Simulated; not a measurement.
Molecular dynamics of K3P4Au4Se12

The input (input.yaml):

```yaml
crystal:
  lattice:
    - [-12.567295, 0.0, 0.0]
    - [0.0, -7.478218, 0.0]
    - [-3.460126, 0.0, 7.570113]
  atoms:
    - { symbol: K, position: [0.798181, 0.5, 0.745112] }
    - { symbol: K, position: [0.201819, 0.5, 0.254888] }
    - { symbol: P, position: [0.475698, 0.5, 0.649999] }
    - { symbol: P, position: [0.524302, 0.5, 0.350001] }
    - { symbol: Se, position: [0.286034, 0.5, 0.797971] }
    - { symbol: Se, position: [0.072336, 0.250462, 0.675146] }
    - { symbol: Se, position: [0.072336, 0.749538, 0.675146] }
    - { symbol: Se, position: [0.927664, 0.250462, 0.324854] }
    - { symbol: Se, position: [0.927664, 0.749538, 0.324854] }
    - { symbol: Se, position: [0.713966, 0.5, 0.202029] }
    - { symbol: Au, position: [0.0, 0.256915, 0.0] }
    - { symbol: Au, position: [0.0, 0.743085, 0.0] }
    - { symbol: K, position: [0.298181, 0.0, 0.745112] }
    - { symbol: P, position: [0.975698, 0.0, 0.649999] }
    - { symbol: P, position: [0.024302, 0.0, 0.350001] }
    - { symbol: Se, position: [0.786034, 0.0, 0.797971] }
    - { symbol: Se, position: [0.572336, 0.750462, 0.675146] }
    - { symbol: Se, position: [0.572336, 0.249538, 0.675146] }
    - { symbol: Se, position: [0.427664, 0.750462, 0.324854] }
    - { symbol: Se, position: [0.427664, 0.249538, 0.324854] }
    - { symbol: Se, position: [0.213966, 0.0, 0.202029] }
    - { symbol: Au, position: [0.5, 0.756915, 0.0] }
    - { symbol: Au, position: [0.5, 0.243085, 0.0] }
basis:
  ecutwfc: 420.0
kpoints:
  mp_grid: { grid: [1, 1, 1] }
hamiltonian:
  xc: pbesol
scf:
  occupations: { method: fermi_dirac, width: 0.05 }
  lower_state_search: "off"
md:
  timestep: 2
  n_steps: 400
  ensemble: nvt_nose_hoover
  temperature: 800.0
  initial_velocities: maxwell_boltzmann
  seed: 486501
  nose_hoover: { tau: 200.0, chain_length: 3 }
```

Run as:

```bash
$ dft run input.yaml --threads 2 --pin off --max-ram 5120MiB --backend cpu --events-out ev --progress --plain --runs-dir out
```

It starts from an unrelaxed structure (largest force component 1.05 eV/Å).

Output, in part (step lines):

```
md step     0: t =     0.00 fs  T =   800.0 K  F+E_penalty+E_count = -124630.48395763 eV  E_kin = 2.274976 eV  conserved = -124628.20898165 eV  (14 SCF iters)
md step     1: t =     2.00 fs  T =   801.2 K  F+E_penalty+E_count = -124630.48743561 eV  E_kin = 2.278394 eV  conserved = -124628.20904172 eV  (13 SCF iters)
md step     2: t =     4.00 fs  T =   799.0 K  F+E_penalty+E_count = -124630.48111417 eV  E_kin = 2.272050 eV  conserved = -124628.20906356 eV  (12 SCF iters)
md step     3: t =     6.00 fs  T =   793.2 K  F+E_penalty+E_count = -124630.46479536 eV  E_kin = 2.255750 eV  conserved = -124628.20904537 eV  (12 SCF iters)
md step     4: t =     8.00 fs  T =   784.2 K  F+E_penalty+E_count = -124630.43893131 eV  E_kin = 2.229947 eV  conserved = -124628.20898842 eV  (12 SCF iters)
md step     5: t =    10.00 fs  T =   772.1 K  F+E_penalty+E_count = -124630.40460524 eV  E_kin = 2.195726 eV  conserved = -124628.20889658 eV  (4 SCF iters)
md step     6: t =    12.00 fs  T =   757.7 K  F+E_penalty+E_count = -124630.36346164 eV  E_kin = 2.154730 eV  conserved = -124628.20877756 eV  (4 SCF iters)
md step     7: t =    14.00 fs  T =   741.6 K  F+E_penalty+E_count = -124630.31758294 eV  E_kin = 2.109037 eV  conserved = -124628.20864174 eV  (4 SCF iters)
[... lines left out ...]
md step   400: t =   800.00 fs  T =   764.4 K  F+E_penalty+E_count = -124629.95648184 eV  E_kin = 2.173829 eV  conserved = -124628.20767248 eV  (12 SCF iters)
```

The steps, from the saved trajectory:

```csv
time (fs),T (K),potential energy less start (eV),conserved less start (meV/atom)
0,800,0.000,0.00
26,654,0.418,0.03
52,504,0.854,0.04
78,512,0.858,0.03
104,516,0.892,0.00
130,380,1.336,0.04
156,468,1.163,0.03
182,635,0.802,0.02
208,769,0.577,0.02
234,900,0.354,0.02
260,983,0.241,0.01
286,754,0.966,0.06
312,801,0.878,0.05
338,1005,0.343,0.05
364,1057,0.212,0.03
390,891,0.674,0.05
416,831,0.826,0.05
442,783,0.944,0.05
468,854,0.727,0.05
494,925,0.499,0.03
520,787,0.858,0.05
546,826,0.716,0.03
572,822,0.694,0.04
598,850,0.576,0.05
624,944,0.257,0.02
650,698,0.897,0.07
676,682,0.895,0.02
702,547,1.245,0.06
728,711,0.759,0.03
754,877,0.266,0.03
780,905,0.155,-0.01
```

The run went to its last step. The conserved energy stayed within 0.079 meV per atom of its start (net change 0.057 meV per atom), so the integration is sound. A run of 0.8 ps of so small a system gives no equilibrium averages. Limits of this set-up: coarse k mesh, odd electron count without spin, no spin, though dangling bonds at a vacancy may carry it, a small cell, in which the defect meets its images, a typed lattice constant that wasn't relaxed here.

Mean squared displacements from the first frame to the last, about the centre of mass: K 0.51 Å², P 0.35 Å², Se 0.74 Å², Au 2.09 Å².

Last frame:

```xyz
23
Lattice="-12.5673 0.0000 0.0000 0.0000 -7.4782 0.0000 -3.4601 0.0000 7.5701" Properties=species:S:1:pos:R:3
K -12.774 -3.791 5.648
K -2.997 -4.553 2.230
P -7.897 -3.224 4.813
P -7.745 -3.298 2.447
Se -6.223 -3.608 5.856
Se -3.875 -1.846 5.360
Se -3.032 -5.635 5.248
Se -13.485 -2.291 2.561
Se -12.583 -6.173 2.520
Se -9.612 -2.339 1.948
Au -1.477 -1.672 -0.018
Au 0.842 -7.344 0.575
K -6.105 0.600 5.232
P -14.947 -0.195 5.402
P -1.639 -0.265 3.145
Se -13.038 -0.635 6.451
Se -9.541 -4.585 4.739
Se -8.837 -1.154 5.088
Se -7.452 -5.412 1.535
Se -5.907 -1.984 2.239
Se -3.328 -0.088 1.655
Au -6.344 -4.750 -0.419
Au -5.355 -1.873 -0.134
```

Time of the run: 24 min on 2 threads of Intel(R) Xeon(R) Platinum 8259CL CPU @ 2.50GHz (Skylake/Cascade Lake) (shared host), peak memory 0.99 GiB.
